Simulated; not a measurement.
# TlGaF6: ab initio molecular dynamics

The task, for TlGaF6: run short molecular dynamics at set temperatures.

Method: DFT PBEsol, scalar-relativistic, plane waves, PAW.

### Step 1. The system as given

It takes space group R-3 (No. 148, trigonal). The conventional cell has a = 5.097 Å, b = 5.097 Å, c = 14.189 Å, α = 90.00°, β = 90.00°, γ = 120.00°. Around Tl (site symmetry -3) lie 6 F at 2.18 Å. Ga (site symmetry -3) is surrounded by 6 F at 1.90 Å. F (site symmetry 1) has 1 Ga at 1.90 Å and 1 Tl at 2.18 Å as nearest neighbours.

As a file:

```cif
data_structure
_symmetry_space_group_name_H-M 'P 1'
_symmetry_Int_Tables_number 1
_cell_length_a 5.5705
_cell_length_b 5.5705
_cell_length_c 5.5705
_cell_angle_alpha 54.450
_cell_angle_beta 54.450
_cell_angle_gamma 54.450
_cell_volume 106.41
loop_
_atom_site_label
_atom_site_type_symbol
_atom_site_fract_x
_atom_site_fract_y
_atom_site_fract_z
_atom_site_occupancy
Tl1 Tl 0.00000 0.00000 0.00000 1
Ga1 Ga 0.50000 0.50000 0.50000 1
F1 F 0.87943 0.58045 0.27252 1
F2 F 0.58045 0.27252 0.87943 1
F3 F 0.27252 0.87943 0.58045 1
F4 F 0.41955 0.72748 0.12057 1
F5 F 0.72748 0.12057 0.41955 1
F6 F 0.12057 0.41955 0.72748 1
```

The structure comes from the Materials Project (structure only).

### Step 2. Probe: one point at the start

Input file input.yaml:

```yaml
crystal:
  lattice:
    - [2.5484024353, 1.4713208321, 4.7298156209]
    - [-2.5484024353, 1.4713208321, 4.7298156209]
    - [0.0, -2.9426416641, 4.7298156209]
  atoms:
    - { symbol: Tl, position: [0.0, 0.0, 0.0] }
    - { symbol: Ga, position: [0.5, 0.5, 0.5] }
    - { symbol: F, position: [0.87943213, 0.58045027, 0.27252315] }
    - { symbol: F, position: [0.58045027, 0.27252315, 0.87943213] }
    - { symbol: F, position: [0.27252315, 0.87943213, 0.58045027] }
    - { symbol: F, position: [0.41954973, 0.72747685, 0.12056787] }
    - { symbol: F, position: [0.72747685, 0.12056787, 0.41954973] }
    - { symbol: F, position: [0.12056787, 0.41954973, 0.72747685] }
basis:
  ecutwfc: 420
kpoints:
  mp_grid: { grid: [6, 6, 6] }
hamiltonian:
  xc: pbesol
scf:
  occupations: { method: gaussian, width: 0.1 }
output:
  forces: true
  stress: true
  eigenvalues: true
```

On the command line:

```sh
$ dft run input.yaml --threads 4 --pin off --max-ram 5120MiB --backend cpu --events-out ev --progress --plain --runs-dir out
```

Standard output (excerpt; [...] marks lines left out):

```text
Warning: RAYON_NUM_THREADS=4 ignored (pool sized by the plan → 4); use --threads N
[...]
Pseudopotentials: kind: paw
Pseudopotential: Tl, paw, valence charge 13, recommended cutoff 420 eV (normal), Tl.paw
Pseudopotential: Ga, paw, valence charge 13, recommended cutoff 420 eV (normal), Ga.paw
Pseudopotential: F, paw, valence charge 7, recommended cutoff 420 eV (normal), F.paw
Functional definition: PBEsol
[...]
Crystal: 8 atoms, lattice volume = 106.407 Å³
Basis set: ecut = 420 eV, 2097 PW (Γ), exchange–correlation on 80×80×80 points (8 copies of the dense FFT grid, shifted against one another)
Bands: 42, of which v1, the nominal top of the filled ones, is band 34 counted from 1 (33 counted from 0)
Symmetry: 6 space group operations
Space group: R-3 (ITA 148), of the structure as read, at distance tolerance 4.7e-5 Å
k-points: 40 of 216
[...]
SCF iter   1: F=—  HF=-19842.400004 eV  |F-HF|=—  |Δ(HF+E_count)|=         —  Δρ=1.46e-2  dr2=1.37e-1  ethr=1.77e-3  ⟨swp⟩=5.8  Hψ=6435  notcnv=0  defer=20
[...]
SCF iter   7: F=-19842.361377 eV  HF=-19842.361377 eV  |F-HF|=3.43e-8  |Δ(HF+E_count)|=   1.68e-6  Δρ=3.79e-6  dr2=2.18e-8  ethr=1.47e-10  ⟨swp⟩=9.6  Hψ=7293  notcnv=0
[...]
SCF converged after 7 iterations
Free energy (F): -19842.361377 eV
[...]
E sigma→0 (E₀):  -19842.361377 eV
Fermi energy:    3.425269 eV
[...]
--- Forces (eV/Å), atoms counted from 1 ---
  atom   1  Tl     0.00000000     0.00000000     0.00000000
  atom   2  Ga    -0.00000000     0.00000000     0.00000000
  atom   3  F     -0.00193978     0.01428263     0.01502388
  atom   4  F      0.01333901    -0.00546142     0.01502388
  atom   5  F     -0.01139923    -0.00882121     0.01502388
  atom   6  F     -0.01333901     0.00546142    -0.01502388
  atom   7  F      0.01139923     0.00882121    -0.01502388
  atom   8  F      0.00193978    -0.01428263    -0.01502388
[...]
--- Stress (GPa, compression-positive) ---
        0.643182      -0.000001       0.000000
        0.000001       0.643182      -0.000000
        0.000000      -0.000000       0.372896
  P = ⅓ Tr σ = 0.5531 GPa (5.531 kbar)
--- Band table (eV; the first three rows and the last of 40) ---
[...]
```

Run time: 5.2 s. Hardware: 4 threads of an Arm CPU, shared host; peak memory 0.58 GiB.

The cell is taken as given, not relaxed at this level.

### Step 3. Reference: the perfect supercell

Input file input.yaml:

```yaml
crystal:
  lattice:
    - [-2.5484024353, -4.4139624961, 0.0]
    - [2.5484024353, -1.4713208321, -4.7298156209]
    - [5.0968048707, -2.9426416641, 4.7298156209]
  atoms:
    - { symbol: Tl, position: [0.5, 0.5, 0.5] }
    - { symbol: Tl, position: [0.0, 0.0, 0.0] }
    - { symbol: Ga, position: [0.5, 0.5, 0.0] }
    - { symbol: Ga, position: [0.0, 0.0, 0.5] }
    - { symbol: F, position: [0.19654551, 0.34357209, 0.07597764] }
    - { symbol: F, position: [0.69654551, 0.84357209, 0.57597764] }
    - { symbol: F, position: [0.64949093, 0.49753565, 0.2299412] }
    - { symbol: F, position: [0.14949093, 0.99753565, 0.7299412] }
    - { symbol: F, position: [0.65396356, 0.19408116, 0.92648671] }
    - { symbol: F, position: [0.15396356, 0.69408116, 0.42648671] }
    - { symbol: F, position: [0.35050907, 0.50246435, 0.7700588] }
    - { symbol: F, position: [0.85050907, 0.00246435, 0.2700588] }
    - { symbol: F, position: [0.34603644, 0.80591884, 0.07351329] }
    - { symbol: F, position: [0.84603644, 0.30591884, 0.57351329] }
    - { symbol: F, position: [0.80345449, 0.65642791, 0.92402236] }
    - { symbol: F, position: [0.30345449, 0.15642791, 0.42402236] }
  symmetry: { detect: false }
basis:
  ecutwfc: 420
kpoints:
  mp_grid: { grid: [2, 2, 2], shift: [0.5, 0.5, 0.5] }
hamiltonian:
  xc: pbesol
scf:
  occupations: { method: gaussian, width: 0.1 }
output:
  forces: true
  stress: true
  eigenvalues: true
```

On the command line:

```sh
$ dft run input.yaml --threads 4 --pin off --max-ram 5120MiB --backend cpu --events-out ev --progress --plain --runs-dir out
```

Standard output (excerpt; [...] marks lines left out):

```text
Warning: RAYON_NUM_THREADS=4 ignored (pool sized by the plan → 4); use --threads N
[...]
[... 5 set-up lines as earlier in the session ...]
[...]
Crystal: 16 atoms, lattice volume = 212.814 Å³
Basis set: ecut = 420 eV, 4167 PW (Γ), exchange–correlation on 72×80×108 points (8 copies of the dense FFT grid, shifted against one another)
Bands: 84, of which v1, the nominal top of the filled ones, is band 68 counted from 1 (67 counted from 0)
Symmetry: 1 space group operations
k-points: 4 of 8 (time reversal used)
[...]
SCF iter   1: F=—  HF=-39684.817697 eV  |F-HF|=—  |Δ(HF+E_count)|=         —  Δρ=1.47e-2  dr2=2.78e-1  ethr=1.77e-3  ⟨swp⟩=6.2  Hψ=1263  notcnv=0  defer=4
[...]
SCF iter   7: F=-39684.738981 eV  HF=-39684.738981 eV  |F-HF|=6.38e-8  |Δ(HF+E_count)|=   3.49e-6  Δρ=4.39e-6  dr2=5.02e-8  ethr=7.35e-11  ⟨swp⟩=8.2  Hψ=1416  notcnv=0
[...]
SCF converged after 7 iterations
Free energy (F): -39684.738981 eV
[...]
E sigma→0 (E₀):  -39684.738981 eV
Fermi energy:    3.903440 eV
[...]
--- Forces (eV/Å), atoms counted from 1 ---
  atom   1  Tl     0.00000025    -0.00000174    -0.00000022
  atom   2  Tl     0.00000145     0.00000047    -0.00000185
  atom   3  Ga    -0.00000002    -0.00000029    -0.00000034
  atom   4  Ga    -0.00000022    -0.00000037    -0.00000003
  atom   5  F     -0.00123858     0.01214156     0.01554759
  atom   6  F     -0.00124110     0.01214333     0.01554842
  atom   7  F      0.01002435    -0.00656728     0.01470382
  atom   8  F      0.01002306    -0.00656934     0.01470362
[...]
--- Stress (GPa, compression-positive) ---
        0.635951      -0.015855       0.011695
       -0.015853       0.613165      -0.004725
        0.011695      -0.004725       0.385444
  P = ⅓ Tr σ = 0.5449 GPa (5.449 kbar)
--- Band table (eV) ---
[...]
```

Run time: 3.9 s. Hardware: 4 threads of an Arm CPU, shared host; peak memory 0.68 GiB.

### Step 4. Molecular dynamics, 1800 K

50 steps of 2 fs with no thermostat (constant energy), velocities drawn for 1800 K, at 1.06 times the reference volume.

input.yaml, as its differences from that of step 3:

```diff
@@ -2,5 +2,5 @@
   lattice:
-    - [-2.5484024353, -4.4139624961, 0.0]
-    - [2.5484024353, -1.4713208321, -4.7298156209]
-    - [5.0968048707, -2.9426416641, 4.7298156209]
+    - [-2.5983837998, -4.5005327588, 0.0]
+    - [2.5983837998, -1.5001775863, -4.8225806548]
+    - [5.1967675995, -3.0003551725, 4.8225806548]
   atoms:
@@ -22,3 +22,2 @@
     - { symbol: F, position: [0.30345449, 0.15642791, 0.42402236] }
-  symmetry: { detect: false }
 basis:
@@ -30,3 +29,5 @@
 scf:
-  occupations: { method: gaussian, width: 0.1 }
+  occupations: { method: fermi_dirac, width: 0.1551 }
+  lower_state_search: "off"
+  convergence: { dr2_threshold: 1.0e-07 }
 output:
@@ -34,2 +35,8 @@
   stress: true
-  eigenvalues: true
+md:
+  timestep: 2.0
+  n_steps: 50
+  ensemble: nve
+  temperature: 1800.0
+  initial_velocities: maxwell_boltzmann
+  seed: 53103
```

On the command line:

```sh
$ dft run input.yaml --threads 4 --pin off --max-ram 5120MiB --backend cpu --events-out ev --progress --plain --runs-dir out
```

Standard output (excerpt; [...] marks lines left out):

```text
Warning: md: disabling space-group detection — thermal motion breaks the input geometry's symmetry, so no spatial operation reduces the k-mesh or symmetrises the density; time reversal is kept, so that k and −k are solved as one point where they differ and the mesh holds both, and exact [...]
Warning: output.stress: scf.convergence.dr2_threshold = 1e-7 eV (the SCF's general default) is looser than the 1.6e-9 eV advised for a printed stress (1e-10 eV for each atom of the cell: 16). What an SCF threshold leaves in a stress goes as its square root, and in the free energy as the [...]
Warning: RAYON_NUM_THREADS=4 ignored (pool sized by the plan → 4); use --threads N
band count auto-derived: 86 (N_el = 136.0; filled up to band 68; 84 by the electrons, moments and atoms)
[...]
[... 5 set-up lines as earlier in the session ...]
[...]
Crystal: 16 atoms, lattice volume = 225.583 Å³
Basis set: ecut = 420 eV, 4403 PW (Γ), exchange–correlation on 72×80×108 points (8 copies of the dense FFT grid, shifted against one another)
Bands: 86, of which v1, the nominal top of the filled ones, is band 68 counted from 1 (67 counted from 0)
[... 1 set-up line as earlier in the session ...]
k-points: 4 of 8 (time reversal used)
[...]
SCF iter   1: F=—  HF=-39684.612247 eV  |F-HF|=—  |Δ(HF+E_count)|=         —  Δρ=1.45e-2  dr2=2.88e-1  ethr=1.77e-3  ⟨swp⟩=5.2  Hψ=1242  notcnv=0  defer=9
[...]
md step     0: t =     0.00 fs  T =  1800.0 K  F+E_penalty+E_count = -39684.53204390 eV  E_kin = 3.490020 eV  conserved = -39681.04202393 eV  P_inst = -3.5762 GPa  (8 SCF iters)
[...]
md step     1: t =     2.00 fs  T =  1790.4 K  F+E_penalty+E_count = -39684.51356809 eV  E_kin = 3.471456 eV  conserved = -39681.04211219 eV  P_inst = -3.2698 GPa  (8 SCF iters)
[...]
SCF iter   8: F=-39684.420129 eV  HF=-39684.420129 eV  |F-HF|=2.02e-8  |Δ(HF+E_count)|=   1.54e-8  Δρ=5.17e-6  dr2=6.02e-8  ethr=7.35e-11  ⟨swp⟩=2.0  Hψ=1219  notcnv=0
[...]
```

### Step 5. The output, continued: dynamics (nve) at 1800 K, volume x 1.06

Output, continued (excerpt; [...] marks lines left out):

```text
md step     2: t =     4.00 fs  T =  1742.3 K  F+E_penalty+E_count = -39684.42012941 eV  E_kin = 3.378181 eV  conserved = -39681.04194797 eV  P_inst = -2.8004 GPa  (8 SCF iters)
[...]
md step    14: t =    28.00 fs  T =   831.9 K  F+E_penalty+E_count = -39682.65151999 eV  E_kin = 1.612878 eV  conserved = -39681.03864202 eV  P_inst = 1.2957 GPa  (4 SCF iters)
[...]
md step    26: t =    52.00 fs  T =   776.0 K  F+E_penalty+E_count = -39682.54071604 eV  E_kin = 1.504593 eV  conserved = -39681.03612314 eV  P_inst = 3.4614 GPa  (4 SCF iters)
[...]
md step    38: t =    76.00 fs  T =   851.8 K  F+E_penalty+E_count = -39682.68837547 eV  E_kin = 1.651486 eV  conserved = -39681.03688935 eV  P_inst = 5.2453 GPa  (4 SCF iters)
[...]
E sigma→0 (E₀):  -39682.758264 eV
Entropy (-TS):   -0.000167 eV (-0.010 meV/atom)
Fermi energy:    3.527904 eV
[...]
--- Forces (eV/Å), atoms counted from 1 ---
  atom   1  Tl    -0.86656650    -1.10034147     0.32015299
  atom   2  Tl    -2.29808393    -0.13133991     0.20968872
  atom   3  Ga    -0.81453623     1.13736400     1.03232088
  atom   4  Ga    -0.04356742     0.25573167    -0.09264188
  atom   5  F     -0.52302381    -0.87566132     0.31758032
  atom   6  F     -0.96389370     0.85223882    -0.19995014
  atom   7  F      1.17944473    -0.04642036     0.78722725
  atom   8  F     -0.26317675    -1.38141025     0.04250717
[...]
--- Stress (GPa, compression-positive) ---
        4.666353       0.492773      -1.506707
        0.492773       3.430381      -2.697611
       -1.506707      -2.697612       2.395761
  P = ⅓ Tr σ = 3.4975 GPa (34.975 kbar)
--- MD trajectory: 50 steps, t = 0.0 → 100.0 fs ---
  final state: T = 887.1 K   F+E_penalty+E_count = -39682.75834702 eV   E_kin = 1.720075 eV
  conserved energy: peak-to-peak 8.727e-3 eV (5.454e-4 eV/atom) over 100.0 fs
```

Wall time 2.7 min (4 threads of an Arm CPU, shared host); peak memory 0.75 GiB.

### Step 6. The trajectory in numbers

Every 2 steps (energy changes from step 0; pressure with its kinetic part):

| time (fs) | T (K) | potential (meV/atom) | conserved (meV/atom) | pressure (GPa) |
| --- | --- | --- | --- | --- |
| 0.0 | 1800 | 0.0 | 0.00 | -3.6 |
| 4.0 | 1742 | 7.0 | 0.00 | -2.8 |
| 8.0 | 1542 | 31.4 | 0.10 | -1.5 |
| 12.0 | 1256 | 66.2 | 0.31 | 0.1 |
| 16.0 | 990 | 98.7 | 0.50 | 1.3 |
| 20.0 | 839 | 117.0 | 0.52 | 1.8 |
| 24.0 | 811 | 120.2 | 0.36 | 1.7 |
| 28.0 | 832 | 117.5 | 0.21 | 1.3 |
| 32.0 | 826 | 118.1 | 0.17 | 1.1 |
| 36.0 | 771 | 124.9 | 0.23 | 1.4 |
| 40.0 | 692 | 134.6 | 0.34 | 2.1 |
| 44.0 | 641 | 140.9 | 0.43 | 2.8 |
| 48.0 | 666 | 137.9 | 0.45 | 3.3 |
| 52.0 | 776 | 124.5 | 0.37 | 3.5 |
| 56.0 | 933 | 105.3 | 0.25 | 3.3 |
| 60.0 | 1076 | 87.9 | 0.15 | 3.1 |
| 64.0 | 1154 | 78.4 | 0.08 | 3.1 |
| 68.0 | 1134 | 80.7 | 0.05 | 3.5 |
| 72.0 | 1016 | 95.1 | 0.13 | 4.3 |
| 76.0 | 852 | 115.2 | 0.32 | 5.2 |
| 80.0 | 737 | 129.3 | 0.46 | 5.9 |
| 84.0 | 735 | 129.5 | 0.38 | 6.0 |
| 88.0 | 812 | 120.0 | 0.20 | 5.7 |
| 92.0 | 883 | 111.3 | 0.13 | 5.1 |
| 96.0 | 904 | 108.7 | 0.17 | 4.7 |
| 100.0 | 887 | 110.9 | 0.23 | 4.4 |

Frames as positions (Å) and forces (eV/Å):

```xyz
16
Lattice="-2.598 -4.501 0.000 2.598 -1.500 -4.823 5.197 -3.000 4.823" Properties=species:S:1:pos:R:3:forces:R:3 pbc="T T T" time_fs=66.0 T_K=1157
Tl    2.659   -4.483   -0.069    1.185   -0.418    0.307
Tl   -0.002   -0.067    0.126   -1.098    1.084   -1.261
Ga   -0.030   -3.077   -2.233   -0.810   -0.801   -2.054
Ga    2.636   -1.424    2.297    0.887   -0.977    0.325
F     0.438   -1.893   -0.961    0.814    1.205    0.980
F     3.491   -5.931   -1.752   -0.450   -0.365    0.770
F     1.123   -4.420   -1.522   -1.126    0.463   -0.686
F     6.220   -4.237   -1.488   -0.030    0.467    0.178
F     3.718   -6.253    3.646   -1.000   -0.871    0.650
F     3.671   -3.174   -1.450    0.371    0.242    0.082
F     3.902   -4.875    1.637    0.073    0.547   -0.204
F    -0.983   -4.644    1.418    0.092    0.381   -0.218
F     1.237   -2.313   -3.304    0.407   -0.198   -0.124
F     1.257   -5.824    0.797    0.076   -0.269    0.370
F     4.489   -7.086    1.006    0.762   -0.828    0.568
F     1.955   -2.821    1.125   -0.153    0.338    0.318
16
Lattice="-2.598 -4.501 0.000 2.598 -1.500 -4.823 5.197 -3.000 4.823" Properties=species:S:1:pos:R:3:forces:R:3 pbc="T T T" time_fs=100.0 T_K=887
Tl    2.734   -4.465   -0.104   -0.867   -1.100    0.320
Tl   -0.056   -0.083    0.147   -2.298   -0.131    0.210
Ga   -0.147   -3.058   -2.346   -0.815    1.137    1.032
Ga    2.722   -1.467    2.242   -0.044    0.256   -0.093
F     0.495   -1.778   -0.982   -0.523   -0.876    0.318
F     3.572   -6.092   -1.447   -0.964    0.852   -0.200
F     0.845   -4.420   -1.658    1.179   -0.046    0.787
F     6.341   -3.863   -1.387   -0.263   -1.381    0.043
F     3.555   -6.587    3.562    1.460    1.383   -1.112
F     3.851   -3.242   -1.269    0.545    0.988   -0.918
F     3.801   -4.672    1.813    0.420   -0.535   -0.260
F    -0.951   -4.756    1.232    1.658   -0.237    1.455
F     1.171   -2.016   -3.135    0.454   -0.579   -0.887
F     1.304   -5.847    0.719    0.086   -0.061    0.522
F     4.493   -7.192    1.202   -0.059   -0.114   -1.252
F     1.934   -2.944    1.280    0.030    0.445    0.035
```

Pair distribution functions g(r) over the second half, up to half the cell's height:

| r (Å) | F-Ga | F-Tl | F-F |
| --- | --- | --- | --- |
| 1.65 | 0.0 | 0.0 | 0.0 |
| 1.75 | 4.9 | 0.0 | 0.0 |
| 1.85 | 8.5 | 0.0 | 0.0 |
| 1.95 | 8.5 | 0.6 | 0.0 |
| 2.05 | 2.9 | 6.0 | 0.0 |
| 2.15 | 0.3 | 7.0 | 0.0 |
| 2.25 | 0.0 | 3.0 | 0.1 |
| 2.35 | 0.0 | 2.6 | 0.6 |
| 2.45 | 0.0 | 0.1 | 1.1 |

(Continued in part 2 of 2.)
